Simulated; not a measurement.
# BGeH (singlet): correlated methods under varied settings at distance B2–H3 = 1.075 Å

Aim: run BGeH (singlet) at one geometry under a spread of methods and options, and see what each costs and gives.

Method: the settings change from run to run; program: unnamed code, Gaussian basis.

16 further runs of the same task are left out: 12 that didn't finish, 4 set aside as unsound or not needed.

**1. The system**

The geometry derives from a PBE0/def2-TZVP stationary point (not a proven minimum). One bond is set to the value named and the two fragments are kept rigid. No spin-orbit coupling is included. The filled d shell of Ge may be among the frozen orbitals whatever the setting's name suggests; the logs give the count.

3 atoms, charge 0, spin multiplicity 1.

Atoms are counted from 1 here; the program's logs count them from 0.

Bond lengths: Ge1–B2 1.963 Å, B2–H3 1.075 Å. Angles: Ge1–B2–H3 180.0°.

**2. CCSD on RHF/STO-3G**

in.yaml

```yaml
crystal:
  periodic: [false, false, false]
  atoms:
    - {symbol: Ge, position_ang: [0.000000, 0.000000, 1.666873]}
    - {symbol: B, position_ang: [0.000000, 0.000000, -0.295937]}
    - {symbol: H, position_ang: [0.000000, 0.000000, -1.370937]}
basis:
  gaussian: {orbitals: STO-3G}
magnetization: {spin_polarized: false}
correlation: {method: ccsd, electrons: all, diis_vectors: 4}
scf: {lower_state_search: full}
```

On the command line:

```sh
$ dft run in.yaml --threads 1 --pin off --events-out ev --progress --plain --max-ram 2393MiB
```

The program printed:

```text
Functional definition: HF
  name "HF"
  cite "Fock, Z. Phys. 61, 126 (1930) doi:10.1007/BF01340294"
  parent pbe
  exchange = exact_x
  correlation = 0
247 factors; integrals over basis functions are off by at most 3.4e-5 eV
mean field evaluation 1: about -56503.1904 eV, gradient 1.3e1 eV
mean field evaluation 2: about -56503.1906 eV, gradient 1.3e1 eV
mean field evaluation 4: about -56504.0900 eV, gradient 1.6e0 eV
mean field evaluation 8: about -56504.1194 eV, gradient 6.0e-3 eV
mean field evaluation 16: about -56504.1210 eV, gradient 1.7e-2 eV
mean field evaluation 32: about -56504.1194 eV, gradient 1.8e-5 eV
mean field evaluation 64: about -56485.9396 eV, gradient 3.2e1 eV
mean field -56504.11936349 eV, -2076.4880867404 hartree, gradient 3.5e-6 eV, S^2 0.000000; 5 other end points of the search recorded, 0 dependent functions left out; unrestricted orbitals would lower it
mean field evaluation 96: about -56505.1410 eV, gradient 2.3e-4 eV
unrestricted determinant -56505.14099350 eV, -2076.5256309508 hartree, S^2 1.0101
reference -56504.11936349 eV, -2076.4880867404 hartree; 19, 19 occupied and 5, 5 virtual orbitals, 247 factors
second order -2.28749554 eV of doubles, -0.00000000 eV of singles
cycle   1  -2.72639572 eV  change   -4.4e-1 eV  update   8.6e-2
cycle   2  -3.01391870 eV  change   -2.9e-1 eV  update   4.1e-2
cycle   3  -3.06089901 eV  change   -4.7e-2 eV  update   1.6e-2
cycle   4  -3.07363483 eV  change   -1.3e-2 eV  update   7.9e-3
cycle   5  -3.07655624 eV  change   -2.9e-3 eV  update   4.4e-3
cycle   6  -3.07622652 eV  change    3.3e-4 eV  update   2.9e-3
cycle   7  -3.07513939 eV  change    1.1e-3 eV  update   2.4e-3
cycle   8  -3.07476430 eV  change    3.8e-4 eV  update   2.1e-3
cycle   9  -3.07465927 eV  change    1.1e-4 eV  update   1.7e-3
cycle  10  -3.07552142 eV  change   -8.6e-4 eV  update   1.3e-3
cycle  11  -3.07615763 eV  change   -6.4e-4 eV  update   9.4e-4
cycle  12  -3.07656533 eV  change   -4.1e-4 eV  update   5.7e-4
cycle  13  -3.07668148 eV  change   -1.2e-4 eV  update   3.1e-4
cycle  14  -3.07667532 eV  change    6.2e-6 eV  update   1.7e-4
cycle  15  -3.07665928 eV  change    1.6e-5 eV  update   1.0e-4
cycle  16  -3.07665452 eV  change    4.8e-6 eV  update   7.4e-5
cycle  17  -3.07666230 eV  change   -7.8e-6 eV  update   5.5e-5
cycle  18  -3.07667567 eV  change   -1.3e-5 eV  update   4.4e-5
cycle  19  -3.07668762 eV  change   -1.2e-5 eV  update   3.9e-5
cycle  20  -3.07669767 eV  change   -1.0e-5 eV  update   3.5e-5
WARN: the results are in doubt because among natural orbitals full CI differs from the method by -0.090 eV
Total energy: -56507.19606116 eV, -2076.6011532943 hartree
In doubt: among natural orbitals full CI differs from the method by -0.090 eV
```

It took 0.45 s on 1 thread of Intel Xeon 6975P-C, shared host.

From the report: correlation -3.0767 eV; T1 0.007; largest double amplitude 0.29. Mind the lines of doubt at the end of the log.

**3. MRCISD+Q(2,2)/cc-pVDZ**

in.yaml

```yaml
crystal:
  periodic: [false, false, false]
  atoms:
    - {symbol: Ge, position_ang: [0.000000, 0.000000, 1.666873]}
    - {symbol: B, position_ang: [0.000000, 0.000000, -0.295937]}
    - {symbol: H, position_ang: [0.000000, 0.000000, -1.370937]}
basis:
  gaussian: {orbitals: cc-pVDZ, fitting: {mean_field: def2-universal-jkfit}}
correlation: {method: fic_mrcisd_q, electrons: outside_noble_gas, active_space: {window: {electrons: 2, orbitals: 2}, states: [{multiplicity: 1, weights: [1, 0.5, 1]}], root: 0}}
accuracy: high
```

Launched as before.

The program printed:

```text
Functional definition: HF
  name "HF"
  cite "Fock, Z. Phys. 61, 126 (1930) doi:10.1007/BF01340294"
  parent pbe
  exchange = exact_x
  correlation = 0
359 factors; integrals over basis functions are off by at most 1.9e-1 eV
mean field evaluation 1: about -57156.0334 eV, gradient 9.5e0 eV
mean field evaluation 2: about -57156.5289 eV, gradient 3.1e0 eV
mean field evaluation 4: about -57156.5905 eV, gradient 1.8e-1 eV
mean field evaluation 8: about -57156.5896 eV, gradient 5.0e-1 eV
mean field -57156.59103672 eV, -2100.4659784707 hartree, gradient 9.9e-9 eV, S^2 0.000000; 2 other end points of the search recorded, 0 dependent functions left out; unrestricted orbitals would lower it
reference -57156.59103672 eV, -2100.4659784707 hartree; 19, 19 occupied and 27, 27 virtual orbitals, 359 factors
state -57156.95549548 eV, -2100.4793720830 hartree
state -57156.95549548 eV, -2100.4793720830 hartree
state -57156.21287226 eV, -2100.4520811830 hartree
contracted CI cycle   1: correlation 0.00000000 eV, 0.0000000000 hartree, residual 1.40e1 eV
contracted CI cycle   2: correlation -3.98269238 eV, -0.1463612452 hartree, residual 2.19e0 eV
contracted CI cycle   3: correlation -4.12323466 eV, -0.1515260789 hartree, residual 7.30e-1 eV
contracted CI cycle   4: correlation -4.14143042 eV, -0.1521947609 hartree, residual 3.16e-1 eV
contracted CI cycle   5: correlation -4.14436334 eV, -0.1523025437 hartree, residual 1.16e-1 eV
contracted CI cycle   6: correlation -4.14469508 eV, -0.1523147350 hartree, residual 3.59e-2 eV
contracted CI cycle   7: correlation -4.14472471 eV, -0.1523158238 hartree, residual 1.02e-2 eV
contracted CI cycle   8: correlation -4.14472696 eV, -0.1523159064 hartree, residual 2.76e-3 eV
contracted CI cycle   9: correlation -4.14472712 eV, -0.1523159121 hartree, residual 6.96e-4 eV
contracted CI cycle  10: correlation -4.14472713 eV, -0.1523159125 hartree, residual 1.67e-4 eV
contracted CI cycle  11: correlation -4.14472713 eV, -0.1523159125 hartree, residual 3.82e-5 eV
contracted CI cycle  12: correlation -4.14472713 eV, -0.1523159125 hartree, residual 1.07e-5 eV
contracted CI cycle  13: correlation -4.14472713 eV, -0.1523159125 hartree, residual 3.02e-6 eV
contracted CI cycle  14: correlation -4.14472713 eV, -0.1523159125 hartree, residual 9.30e-7 eV
contracted CI cycle   1: correlation 0.00000000 eV, 0.0000000000 hartree, residual 1.40e1 eV
contracted CI cycle   2: correlation -3.98269238 eV, -0.1463612452 hartree, residual 2.19e0 eV
contracted CI cycle   3: correlation -4.12323466 eV, -0.1515260789 hartree, residual 7.30e-1 eV
contracted CI cycle   4: correlation -4.14143042 eV, -0.1521947609 hartree, residual 3.16e-1 eV
contracted CI cycle   5: correlation -4.14436334 eV, -0.1523025437 hartree, residual 1.16e-1 eV
contracted CI cycle   6: correlation -4.14469508 eV, -0.1523147350 hartree, residual 3.59e-2 eV
contracted CI cycle   7: correlation -4.14472471 eV, -0.1523158238 hartree, residual 1.02e-2 eV
contracted CI cycle   8: correlation -4.14472696 eV, -0.1523159064 hartree, residual 2.76e-3 eV
contracted CI cycle   9: correlation -4.14472712 eV, -0.1523159121 hartree, residual 6.96e-4 eV
contracted CI cycle  10: correlation -4.14472713 eV, -0.1523159125 hartree, residual 1.67e-4 eV
contracted CI cycle  11: correlation -4.14472713 eV, -0.1523159125 hartree, residual 3.82e-5 eV
contracted CI cycle  12: correlation -4.14472713 eV, -0.1523159125 hartree, residual 1.07e-5 eV
contracted CI cycle  13: correlation -4.14472713 eV, -0.1523159125 hartree, residual 3.02e-6 eV
contracted CI cycle  14: correlation -4.14472713 eV, -0.1523159125 hartree, residual 9.30e-7 eV
state -57156.95549548 eV, -2100.4793720830 hartree; corrected -57161.57866230 eV, -2100.6492703298 hartree
state -57156.95549548 eV, -2100.4793720830 hartree; corrected -57161.57866230 eV, -2100.6492703298 hartree
contracted CI cycle   1: correlation 0.00000000 eV, 0.0000000000 hartree, residual 1.43e1 eV
contracted CI cycle   2: correlation -4.20915882 eV, -0.1546837337 hartree, residual 2.56e0 eV
contracted CI cycle   3: correlation -4.42101543 eV, -0.1624693203 hartree, residual 1.04e0 eV
contracted CI cycle   4: correlation -4.45649394 eV, -0.1637731317 hartree, residual 4.41e-1 eV
contracted CI cycle   5: correlation -4.46211072 eV, -0.1639795445 hartree, residual 1.85e-1 eV
contracted CI cycle   6: correlation -4.46317443 eV, -0.1640186350 hartree, residual 8.87e-2 eV
contracted CI cycle   7: correlation -4.46343247 eV, -0.1640281179 hartree, residual 3.81e-2 eV
contracted CI cycle   8: correlation -4.46348239 eV, -0.1640299523 hartree, residual 1.85e-2 eV
contracted CI cycle   9: correlation -4.46349418 eV, -0.1640303855 hartree, residual 8.27e-3 eV
contracted CI cycle  10: correlation -4.46349602 eV, -0.1640304533 hartree, residual 2.58e-3 eV
contracted CI cycle  11: correlation -4.46349618 eV, -0.1640304591 hartree, residual 7.23e-4 eV
contracted CI cycle  12: correlation -4.46349619 eV, -0.1640304595 hartree, residual 1.94e-4 eV
contracted CI cycle  13: correlation -4.46349619 eV, -0.1640304595 hartree, residual 5.88e-5 eV
contracted CI cycle  14: correlation -4.46349619 eV, -0.1640304595 hartree, residual 1.91e-5 eV
contracted CI cycle  15: correlation -4.46349619 eV, -0.1640304595 hartree, residual 6.70e-6 eV
contracted CI cycle  16: correlation -4.46349619 eV, -0.1640304595 hartree, residual 2.30e-6 eV
contracted CI cycle  17: correlation -4.46349619 eV, -0.1640304595 hartree, residual 7.44e-7 eV
contracted CI cycle  18: correlation -4.46349619 eV, -0.1640304595 hartree, residual 2.79e-7 eV
state -57156.21287226 eV, -2100.4520811830 hartree; corrected -57161.30349677 eV, -2100.6391581833 hartree
an earlier search ended where averaged states of different weights were degenerate, so these states were given the mean of their weights and the orbitals were optimised with it
Total energy: -57161.57866230 eV, -2100.6492703298 hartree
```

Run time: 0.87 s. Hardware: 1 thread of Intel Xeon 6975P-C, shared host.

From the report: 2 determinants; active occupations (of the averaged states) 1.00, 1.00.

**4. MP2 on RHF/cc-pVDZ**

in.yaml

```yaml
crystal:
  periodic: [false, false, false]
  atoms:
    - {symbol: Ge, position_ang: [0.000000, 0.000000, 1.666873]}
    - {symbol: B, position_ang: [0.000000, 0.000000, -0.295937]}
    - {symbol: H, position_ang: [0.000000, 0.000000, -1.370937]}
basis:
  gaussian: {orbitals: cc-pVDZ}
magnetization: {spin_polarized: false}
correlation: {method: mp2, electrons: outside_noble_gas}
```

The command is unchanged.

The program printed:

```text
Functional definition: HF
  name "HF"
  cite "Fock, Z. Phys. 61, 126 (1930) doi:10.1007/BF01340294"
  parent pbe
  exchange = exact_x
  correlation = 0
506 factors; integrals over basis functions are off by at most 9.9e-4 eV
mean field evaluation 1: about -57156.0183 eV, gradient 9.5e0 eV
mean field evaluation 2: about -57156.0333 eV, gradient 9.5e0 eV
mean field evaluation 4: about -57156.5861 eV, gradient 1.1e0 eV
mean field evaluation 8: about -57156.5921 eV, gradient 7.6e-4 eV
mean field evaluation 16: about -57156.5921 eV, gradient 3.1e-3 eV
mean field -57156.59208502 eV, -2100.4660169948 hartree, gradient 4.6e-6 eV, S^2 0.000000; 3 other end points of the search recorded, 0 dependent functions left out; unrestricted orbitals would lower it
mean field evaluation 32: about -57157.2912 eV, gradient 1.6e0 eV
15 core orbitals not correlated: weight in the atoms' cores, before any rotation towards them, 1.000 or more for the frozen orbitals, at most 0.000 for the correlated occupied ones
reference -57156.59208502 eV, -2100.4660169948 hartree; 4, 4 occupied and 27, 27 virtual orbitals, 506 factors
second order -3.71206036 eV of doubles, -0.00000000 eV of singles
Total energy: -57160.30414537 eV, -2100.6024326968 hartree
```

Run time: 0.45 s. Hardware: 1 thread of Intel Xeon 6975P-C, shared host.

**5. BCCD on RHF/aug-cc-pVDZ**

Edit in.yaml of step 4 so:

```diff
@@ -7,4 +7,6 @@
 basis:
-  gaussian: {orbitals: cc-pVDZ}
+  gaussian: {orbitals: aug-cc-pVDZ}
 magnetization: {spin_polarized: false}
-correlation: {method: mp2, electrons: outside_noble_gas}
+correlation: {method: bccd, electrons: outside_noble_gas}
+scf: {lower_state_search: full}
+output: {forces: true}
```

The command is unchanged.

The program printed:

```text
Functional definition: HF
  name "HF"
  cite "Fock, Z. Phys. 61, 126 (1930) doi:10.1007/BF01340294"
  parent pbe
  exchange = exact_x
  correlation = 0
723 factors; integrals over basis functions are off by at most 1.2e-3 eV
mean field evaluation 1: about -57155.8922 eV, gradient 1.1e1 eV
mean field evaluation 2: about -57155.9085 eV, gradient 1.1e1 eV
mean field evaluation 4: about -57156.6507 eV, gradient 1.6e0 eV
mean field evaluation 8: about -57156.6666 eV, gradient 4.2e-4 eV
mean field evaluation 16: about -57156.6660 eV, gradient 2.1e-1 eV
mean field evaluation 32: about -57156.6666 eV, gradient 1.8e-2 eV
mean field evaluation 64: about -57155.5485 eV, gradient 1.0e1 eV
mean field evaluation 96: about -57156.5631 eV, gradient 4.3e0 eV
mean field -57156.66655486 eV, -2100.4687537110 hartree, gradient 2.0e-6 eV, S^2 0.000000; 6 other end points of the search recorded, 0 dependent functions left out; unrestricted orbitals would lower it
determinant -57156.66655486 eV, -2100.4687537110 hartree, with singles and doubles -57161.44417585 eV, -2100.6443280442 hartree
determinant -57144.97246187 eV, -2100.0390037202 hartree, with singles and doubles -57149.75080796 eV, -2100.2146047001 hartree
15 core orbitals not correlated: weight in the atoms' cores, before any rotation towards them, 1.000 or more for the frozen orbitals, at most 0.000 for the correlated occupied ones
reference -57156.66655486 eV, -2100.4687537110 hartree; 4, 4 occupied and 49, 49 virtual orbitals, 723 factors
second order -3.83125884 eV of doubles, -0.00000000 eV of singles
cycle   1  -4.74855603 eV  change   -1.3e-1 eV  update   2.5e-2
cycle   2  -4.75423670 eV  change   -5.7e-3 eV  update   9.4e-3
cycle   3  -4.75779699 eV  change   -3.6e-3 eV  update   5.6e-3
cycle   4  -4.75947769 eV  change   -1.7e-3 eV  update   3.9e-3
cycle   5  -4.76219236 eV  change   -2.7e-3 eV  update   2.7e-3
cycle   6  -4.76283917 eV  change   -6.5e-4 eV  update   1.3e-3
cycle   7  -4.76305746 eV  change   -2.2e-4 eV  update   4.6e-4
cycle   8  -4.76301718 eV  change    4.0e-5 eV  update   1.6e-4
cycle   9  -4.76295544 eV  change    6.2e-5 eV  update   7.1e-5
cycle  10  -4.76293323 eV  change    2.2e-5 eV  update   3.3e-5
cycle  11  -4.76293366 eV  change   -4.3e-7 eV  update   1.1e-5
cycle  12  -4.76293281 eV  change    8.5e-7 eV  update   3.3e-6
cycle  13  -4.76293330 eV  change   -5.0e-7 eV  update   9.3e-7
the calculation of the forces begins
Total energy: -57161.42948816 eV, -2100.6437882815 hartree
Atom 0 at     0.000000     0.000000     1.666873 Å, force    -0.000000     0.000000     0.553517 eV/Å
Atom 1 at     0.000000     0.000000    -0.295937 Å, force     0.000000    -0.000000     3.631211 eV/Å
Atom 2 at     0.000000     0.000000    -1.370937 Å, force     0.000000     0.000000    -4.184728 eV/Å
Dipole moment:    -0.000000    -0.000000    -0.120040 e Å
```

It took 3.7 s on 1 thread of Intel Xeon 6975P-C, shared host.

From the report: correlation -4.7629 eV; largest double amplitude 0.11.

**6. BCCD(T)/cc-pVDZ**

in.yaml

```yaml
crystal:
  periodic: [false, false, false]
  atoms:
    - {symbol: Ge, position_ang: [0.000000, 0.000000, 1.666873]}
    - {symbol: B, position_ang: [0.000000, 0.000000, -0.295937]}
    - {symbol: H, position_ang: [0.000000, 0.000000, -1.370937]}
basis:
  gaussian: {orbitals: cc-pVDZ}
magnetization: {spin_polarized: false}
hamiltonian: {xc: {name: r2SCAN}}
correlation: {method: bccd_t, electrons: all}
scf: {lower_state_search: light}
```

Launched as before.

The program printed:

```text
Functional definition: r2SCAN
  name "r2SCAN"
  cite "Furness, Kaplan, Ning, Perdew & Sun, J. Phys. Chem. Lett. 11, 8208 (2020) doi:10.1021/acs.jpclett.0c02405"
  cite "Furness, Kaplan, Ning, Perdew & Sun, J. Phys. Chem. Lett. 11, 9248 (2020) doi:10.1021/acs.jpclett.0c03077"
  parent r2scan
  parameter k0 = 0.174
  parameter k1 = 0.065
  parameter a1 = 4.9479
  exchange = r2scan_x(k0 = k0, k1 = k1, a1 = a1)
  correlation = r2scan_c
506 factors; integrals over basis functions are off by at most 9.9e-4 eV
mean field evaluation 1: about -57202.6278 eV, gradient 2.2e1 eV
mean field evaluation 2: about -57202.6267 eV, gradient 2.2e1 eV
mean field evaluation 4: about -57204.7492 eV, gradient 2.5e0 eV
mean field evaluation 8: about -57204.7528 eV, gradient 2.0e0 eV
mean field evaluation 16: about -57204.7757 eV, gradient 2.3e-6 eV
mean field -57204.77569013 eV, -2102.2367318225 hartree, gradient 2.3e-6 eV, S^2 0.000000; 3 other end points of the search recorded, 0 dependent functions left out; unrestricted orbitals would lower it
mean field evaluation 32: about -57156.3645 eV, gradient 1.0e1 eV
unrestricted determinant -57157.45731506 eV, -2100.4978136123 hartree, S^2 1.0106
reference -57156.15783225 eV, -2100.4500585000 hartree; 19, 19 occupied and 27, 27 virtual orbitals, 506 factors
second order -4.85547461 eV of doubles, -0.36536819 eV of singles
cycle   1  -5.49295948 eV  change   -2.8e-1 eV  update   7.9e-2
cycle   2  -5.73281647 eV  change   -2.4e-1 eV  update   3.4e-2
cycle   3  -5.80684896 eV  change   -7.4e-2 eV  update   1.8e-2
cycle   4  -5.80922615 eV  change   -2.4e-3 eV  update   8.6e-3
cycle   5  -5.81283443 eV  change   -3.6e-3 eV  update   5.7e-3
cycle   6  -5.81368052 eV  change   -8.5e-4 eV  update   3.9e-3
cycle   7  -5.81472273 eV  change   -1.0e-3 eV  update   2.0e-3
cycle   8  -5.81546793 eV  change   -7.5e-4 eV  update   8.7e-4
cycle   9  -5.81525286 eV  change    2.2e-4 eV  update   3.5e-4
cycle  10  -5.81527456 eV  change   -2.2e-5 eV  update   1.3e-4
cycle  11  -5.81531288 eV  change   -3.8e-5 eV  update   4.4e-5
perturbative correction -0.25082441 eV, -0.0092176271 hartree
Total energy: -57162.22396955 eV, -2100.6729849338 hartree
```

Run time: 2.6 s. Hardware: 1 thread of Intel Xeon 6975P-C, shared host.

From the report: correlation -6.0661 eV; largest double amplitude 0.17.

**7. HF/def2-SVPD**

in.yaml

```yaml
crystal:
  periodic: [false, false, false]
  atoms:
    - {symbol: Ge, position_ang: [0.000000, 0.000000, 1.666873]}
    - {symbol: B, position_ang: [0.000000, 0.000000, -0.295937]}
    - {symbol: H, position_ang: [0.000000, 0.000000, -1.370937]}
basis:
  gaussian: {orbitals: def2-SVPD}
magnetization: {spin_polarized: true, initial_magnetization: 0}
hamiltonian: {xc: hf}
accuracy: high
scf: {lower_state_search: off}
output: {forces: true, orbitals: {seedname: orbitals}}
```

Same command.

The program printed:

```text
Functional definition: HF
  name "HF"
  cite "Fock, Z. Phys. 61, 126 (1930) doi:10.1007/BF01340294"
  parent pbe
  exchange = exact_x
  correlation = 0
these checks for a lower state are left out or cut short: stability, starts, cluster_reference, orbital_swaps, neighbouring_geometries, increment
1138 factors; integrals over basis functions are off by at most 3.9e-9 eV
mean field evaluation 1: about -57149.0569 eV, gradient 6.9e0 eV
mean field evaluation 2: about -57149.0752 eV, gradient 6.9e0 eV
mean field evaluation 4: about -57149.6586 eV, gradient 1.2e0 eV
mean field evaluation 8: about -57149.6666 eV, gradient 6.3e-4 eV
mean field -57149.66655978 eV, -2100.2115086365 hartree, gradient 2.1e-8 eV, S^2 0.000000; 0 other end points of the search recorded, 0 dependent functions left out
the calculation of the forces begins
reference -57149.66655978 eV, -2100.2115086365 hartree; 19, 19 occupied and 47, 47 virtual orbitals, 1138 factors
Total energy: -57149.66655978 eV, -2100.2115086365 hartree
Atom 0 at     0.000000     0.000000     1.666873 Å, force     0.000000     0.000000    -0.256179 eV/Å
Atom 1 at     0.000000     0.000000    -0.295937 Å, force    -0.000000    -0.000000     4.269259 eV/Å
Atom 2 at     0.000000     0.000000    -1.370937 Å, force     0.000000     0.000000    -4.013080 eV/Å
Dipole moment:    -0.000000     0.000000    -0.198572 e Å
Checks for a lower state left out: stability, starts, cluster_reference, orbital_swaps, neighbouring_geometries, increment
```

Wall time 1.1 s (1 thread of Intel Xeon 6975P-C, shared host).

From the report: ⟨S²⟩ of the determinant 0.000 (pure singlet: 0.00).

(Continued in part 2 of 2.)
